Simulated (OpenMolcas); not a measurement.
# Rh⁵⁺ among point charges: CASSCF and CASPT2 levels and susceptibility, part 2 of 2

Aim: the splitting of the states of Rh⁵⁺ in the field of 4 point charges, its lowest levels with spin-orbit coupling and its magnetic susceptibility.

OpenMolcas 26.06; ANO-RCC-VDZP, DKH2, active space 4 electrons in 5 orbitals (4d), orbitals: per spin and parity. Surroundings: 4 point charges of -2 e arranged as a tetrahedron (Td), 1.87 Å from the ion. Earlier steps stand in the parts before.

### 7 CASPT2: IPEA 0.25, imaginary shift 0.1 (closed shells correlated: 4s 4p)

Input file a.inp:

```
>>> COPY JOB001 $Project.JobIph
&CASPT2
Multistate=5 1 2 3 4 5
NoMult
Frozen=14
IPEA=0.25
Imaginary=0.1
MaxIter=60
WThr=0.0 0.3 0.05
PrWF=0.5
NoMix
>>> COPY JOB002 $Project.JobIph
&CASPT2
Multistate=45 1 2 3 4 5 6 7 8 9 10 11 12 13 14 15 16 17 18 19 20 21 22
23 24 25 26 27 28 29 30 31 32 33 34 35 36 37 38 39 40 41 42 43 44 45
NoMult
Frozen=14
IPEA=0.25
Imaginary=0.1
MaxIter=60
WThr=0.0 0.3 0.05
PrWF=0.5
NoMix
>>> COPY JOB003 $Project.JobIph
&CASPT2
Multistate=50 1 2 3 4 5 6 7 8 9 10 11 12 13 14 15 16 17 18 19 20 21 22
23 24 25 26 27 28 29 30 31 32 33 34 35 36 37 38 39 40 41 42 43 44 45 46
47 48 49 50
NoMult
Frozen=14
IPEA=0.25
Imaginary=0.1
MaxIter=60
WThr=0.0 0.3 0.05
PrWF=0.5
NoMix
```

Launch:

```
$ OMP_NUM_THREADS=1 MOLCAS_MEM=1689 MOLCAS_PROJECT=a pymolcas a.inp > a.log
```

The log of the run:

```text
Orbital specifications:
      -----------------------

      Symmetry species                           1
                                                 a
      Frozen orbitals                           14
      Inactive orbitals                          4
      Active orbitals                            5
      Secondary orbitals                        20
      Deleted orbitals                           0
      Number of basis functions                 43
Type of calculation                        SS-CASPT2
      Fock operator                              state-specific
      IPEA shift                                 0.25
      Real shift                                 0.00
      Imaginary shift                            0.10
      The input orbitals will be transformed to quasi-canonical
Reference energy:       -4785.9665650965
      E2 (Non-variational):      -0.2137138699
      Shift correction:          -0.0000815263
      E2 (Variational):          -0.2137953962
      Total energy:           -4786.1803604927
      Residual norm:              0.0000000550
      Reference weight:           0.96102
      Contributions to the CASPT2 correlation energy
      Active & Virtual Only:         -0.0291832846
      One Inactive Excited:          -0.1071943860
      Two Inactive Excited:          -0.0773361992
Reference energy:       -4785.9665650965
      E2 (Non-variational):      -0.2136617115
      Shift correction:          -0.0000814429
      E2 (Variational):          -0.2137431544
      Total energy:           -4786.1803082509
      Residual norm:              0.0000000540
      Reference weight:           0.96104
      Contributions to the CASPT2 correlation energy
      Active & Virtual Only:         -0.0291625410
      One Inactive Excited:          -0.1071652769
      Two Inactive Excited:          -0.0773338936
::    CASPT2 Root  1     Total energy:  -4786.18036049
::    CASPT2 Root  2     Total energy:  -4786.18030825
::    CASPT2 Root  3     Total energy:  -4786.18035026
::    CASPT2 Root  4     Total energy:  -4786.16569222
::    CASPT2 Root  5     Total energy:  -4786.16574503
Orbital specifications:
      -----------------------

      Symmetry species                           1
                                                 a
      Frozen orbitals                           14
      Inactive orbitals                          4
      Active orbitals                            5
      Secondary orbitals                        20
      Deleted orbitals                           0
      Number of basis functions                 43
Type of calculation                        SS-CASPT2
      Fock operator                              state-specific
      IPEA shift                                 0.25
      Real shift                                 0.00
      Imaginary shift                            0.10
      The input orbitals will be transformed to quasi-canonical
Reference energy:       -4785.8765066325
      E2 (Non-variational):      -0.2142112484
      Shift correction:          -0.0000807442
      E2 (Variational):          -0.2142919926
      Total energy:           -4786.0907986252
      Residual norm:              0.0000007371
      Reference weight:           0.96136
      Contributions to the CASPT2 correlation energy
      Active & Virtual Only:         -0.0275967234
      One Inactive Excited:          -0.1105904811
      Two Inactive Excited:          -0.0760240439
Reference energy:       -4785.8765066325
      E2 (Non-variational):      -0.2152133325
      Shift correction:          -0.0000824249
      E2 (Variational):          -0.2152957574
      Total energy:           -4786.0918023899
      Residual norm:              0.0000008029
      Reference weight:           0.96094
      Contributions to the CASPT2 correlation energy
      Active & Virtual Only:         -0.0279238853
      One Inactive Excited:          -0.1111136864
      Two Inactive Excited:          -0.0761757607
::    CASPT2 Root  1     Total energy:  -4786.09079863
::    CASPT2 Root  2     Total energy:  -4786.09180239
::    CASPT2 Root  3     Total energy:  -4786.09181298
::    CASPT2 Root  4     Total energy:  -4786.08615374
::    CASPT2 Root  5     Total energy:  -4786.08600952
::    CASPT2 Root  6     Total energy:  -4786.08695003
::    CASPT2 Root  7     Total energy:  -4786.08296254
::    CASPT2 Root  8     Total energy:  -4786.08217259
::    CASPT2 Root  9     Total energy:  -4786.08306163
::    CASPT2 Root 10     Total energy:  -4786.07658399
::    CASPT2 Root 11     Total energy:  -4786.07668612
::    CASPT2 Root 12     Total energy:  -4786.07647502
::    CASPT2 Root 13     Total energy:  -4786.07653532
::    CASPT2 Root 14     Total energy:  -4786.07614644
::    CASPT2 Root 15     Total energy:  -4786.07474452
::    CASPT2 Root 16     Total energy:  -4786.07471586
::    CASPT2 Root 17     Total energy:  -4786.07476335
::    CASPT2 Root 18     Total energy:  -4786.06605479
::    CASPT2 Root 19     Total energy:  -4786.06594868
::    CASPT2 Root 20     Total energy:  -4786.06602735
::    CASPT2 Root 21     Total energy:  -4786.06717975
::    CASPT2 Root 22     Total energy:  -4786.06664702
::    CASPT2 Root 23     Total energy:  -4786.06665391
::    CASPT2 Root 24     Total energy:  -4786.06673610
::    CASPT2 Root 25     Total energy:  -4786.06123860
::    CASPT2 Root 26     Total energy:  -4786.06139840
::    CASPT2 Root 27     Total energy:  -4786.05464372
::    CASPT2 Root 28     Total energy:  -4786.05043831
::    CASPT2 Root 29     Total energy:  -4786.05046170
::    CASPT2 Root 30     Total energy:  -4786.05050804
Orbital specifications:
      -----------------------

      Symmetry species                           1
                                                 a
      Frozen orbitals                           14
      Inactive orbitals                          4
      Active orbitals                            5
      Secondary orbitals                        20
      Deleted orbitals                           0
      Number of basis functions                 43
Type of calculation                        SS-CASPT2
      Fock operator                              state-specific
      IPEA shift                                 0.25
      Real shift                                 0.00
      Imaginary shift                            0.10
      The input orbitals will be transformed to quasi-canonical
Reference energy:       -4785.8399833141
      E2 (Non-variational):      -0.2142311380
      Shift correction:          -0.0000761937
      E2 (Variational):          -0.2143073317
      Total energy:           -4786.0542906458
      Residual norm:              0.0000002850
      Reference weight:           0.96221
      Contributions to the CASPT2 correlation energy
      Active & Virtual Only:         -0.0267749457
      One Inactive Excited:          -0.1116918072
      Two Inactive Excited:          -0.0757643851
Reference energy:       -4785.8309929891
      E2 (Non-variational):      -0.2177149442
      Shift correction:          -0.0000827016
      E2 (Variational):          -0.2177976458
      Total energy:           -4786.0487906350
      Residual norm:              0.0000005320
      Reference weight:           0.96048
      Contributions to the CASPT2 correlation energy
      Active & Virtual Only:         -0.0260308748
      One Inactive Excited:          -0.1177735860
      Two Inactive Excited:          -0.0739104834
::    CASPT2 Root  1     Total energy:  -4786.05429065
::    CASPT2 Root  2     Total energy:  -4786.04879063
::    CASPT2 Root  3     Total energy:  -4786.04850161
::    CASPT2 Root  4     Total energy:  -4786.04737568
::    CASPT2 Root  5     Total energy:  -4786.03983358
::    CASPT2 Root  6     Total energy:  -4786.04001363
::    CASPT2 Root  7     Total energy:  -4786.03993915
::    CASPT2 Root  8     Total energy:  -4786.03685753
::    CASPT2 Root  9     Total energy:  -4786.03670404
::    CASPT2 Root 10     Total energy:  -4786.03664012
::    CASPT2 Root 11     Total energy:  -4786.02948510
::    CASPT2 Root 12     Total energy:  -4786.02954776
::    CASPT2 Root 13     Total energy:  -4786.02904166
::    CASPT2 Root 14     Total energy:  -4786.02962818
::    CASPT2 Root 15     Total energy:  -4786.03282638
::    CASPT2 Root 16     Total energy:  -4786.03317803
::    CASPT2 Root 17     Total energy:  -4786.03293516
::    CASPT2 Root 18     Total energy:  -4786.02390962
::    CASPT2 Root 19     Total energy:  -4786.02356212
::    CASPT2 Root 20     Total energy:  -4786.02129865
::    CASPT2 Root 21     Total energy:  -4786.02133759
::    CASPT2 Root 22     Total energy:  -4786.02125998
::    CASPT2 Root 23     Total energy:  -4786.00631060
::    CASPT2 Root 24     Total energy:  -4786.00653239
::    CASPT2 Root 25     Total energy:  -4786.00632767
::    CASPT2 Root 26     Total energy:  -4786.01665525
::    CASPT2 Root 27     Total energy:  -4785.99071324
::    CASPT2 Root 28     Total energy:  -4785.99080952
::    CASPT2 Root 29     Total energy:  -4785.98185112
::    CASPT2 Root 30     Total energy:  -4785.97765342
```

This run took 7.2 s in all on 1 thread of Arm Neoverse V2, shared host.

SS-CASPT2: lowest energy less the reference's lowest, -0.2138 hartree; reference weights 0.949 to 0.962.

States without spin-orbit coupling:

| state | degeneracy | E (cm-1) | free-ion L (%) |
| --- | --- | --- | --- |
| 5T2 | 3 | 0 | D (100) |
| 5E | 2 | 3209 | D (100) |
| 3T1 | 3 | 19504 | H (76) |
| 3T2 | 3 | 20624 | H (88) |
| 3T1 | 3 | 21422 | H (70) |
| 3E | 2 | 22761 | H (94) |
| 3T1 | 3 | 22815 | P (67) |
| 3T2 | 3 | 23176 | G (58) |
| 3A2 | 1 | 24836 | F (100) |
| 3T2 | 3 | 24946 | F (57) |
| 3T1 | 3 | 25092 | F (46) |
| 3E | 2 | 26122 | G (93) |
| 3A1 | 1 | 27587 | G (100) |
| 1A1 | 1 | 27665 | I (56) |
| 3T1 | 3 | 28503 | G (64) |
| 1T1 | 3 | 28996 | I (73) |
| 3T2 | 3 | 30367 | D (97) |
| 1T2 | 3 | 30817 | I (97) |
| 1E | 2 | 31508 | G (54) |
| 1A1 | 1 | 31538 | G (47) |
| 3E | 2 | 32284 | D (98) |
| 1T1 | 3 | 32342 | G (73) |
| 1A2 | 1 | 33109 | I (99) |
| 1T2 | 3 | 33126 | I (87) |

With spin-orbit coupling:

```tsv
E (cm-1)	Degeneracy	Label	2S+1
0	1	A1	5
610	3	T1	5
1300	3	T2	5
2020	2	E	5
2530	3	T1	5
3260	3	T2	5
5510	1	A2	5
5780	3	T2	5
5980	2	E	5
6080	3	T1	5
6180	1	A1	5
18490	1	A1	3
20650	2	E	3
20710	3	T1	3
21490	3	T2	3
21750	3	T1	3
21980	1	A1	3
22220	3	T2	3
22380	1	A2	3
22840	3	T1	3
22980	2	E	3
23300	2	E	3
23430	3	T2	3
23960	3	T1	3
```

Powder χT (cm³ K/mol): 0.00 at 2 K, 0.01 at 5 K, 0.02 at 10 K, 0.04 at 20 K, 0.11 at 50 K, 0.21 at 100 K, 0.32 at 150 K, 0.43 at 200 K, 0.54 at 250 K, 0.64 at 300 K.

### 8 The methods side by side

A. CASSCF
B. SS-CASPT2, IPEA 0.25, imaginary shift 0.1 (closed shells correlated: 4s 4p)

| method | ground state | first state of that spin (cm-1) | first gap with spin-orbit (cm-1) | χT at 300 K |
| --- | --- | --- | --- | --- |
| A | 5T2 | 5E 2955 | 591.6 | 0.64 |
| B | 5T2 | 5E 3209 | 607.0 | 0.64 |

### 9 What came out

What follows sums up all 2 parts.

```
                                            quantity                                                                        value
                                              method  SS-CASPT2, IPEA 0.25, imaginary shift 0.1 (closed shells correlated: 4s 4p)
                              spin-free ground state                                              5T2, 3-fold in its orbital part
first state of the same spin within the active space                                                              5E at 3210 cm⁻¹
                                        lowest level                                                                    1-fold A1
                                          next level                                                                   607.0 cm⁻¹
                                         χT at 300 K                                                               0.64 cm³ K/mol
                           effective moment at 300 K                                                                      2.26 μB
```

Cost by method:

| method | time of its own steps | time with the reference |
| --- | --- | --- |
| A. CASSCF | 20 s | 20 s |
| B. SS-CASPT2, IPEA 0.25, imaginary shift 0.1, +4s 4p | 7.2 s | 27 s |

Times are of one thread on a shared host.

The spin-free ground state (5T2) comes to 100 % from free-ion D terms and keeps the highest spin of the shell. χT at 300 K is 0.64, against 3.01 cm³ K/mol for the spin alone, so spin-orbit coupling lowers it. An active space of the d shell alone favours high spin; real ions in strong fields can be low spin. CASPT2 does not keep the components of a term degenerate, and the means are used. The field of point charges can differ much from that of real complexes. This is an electrostatic model: the charges have no orbitals.
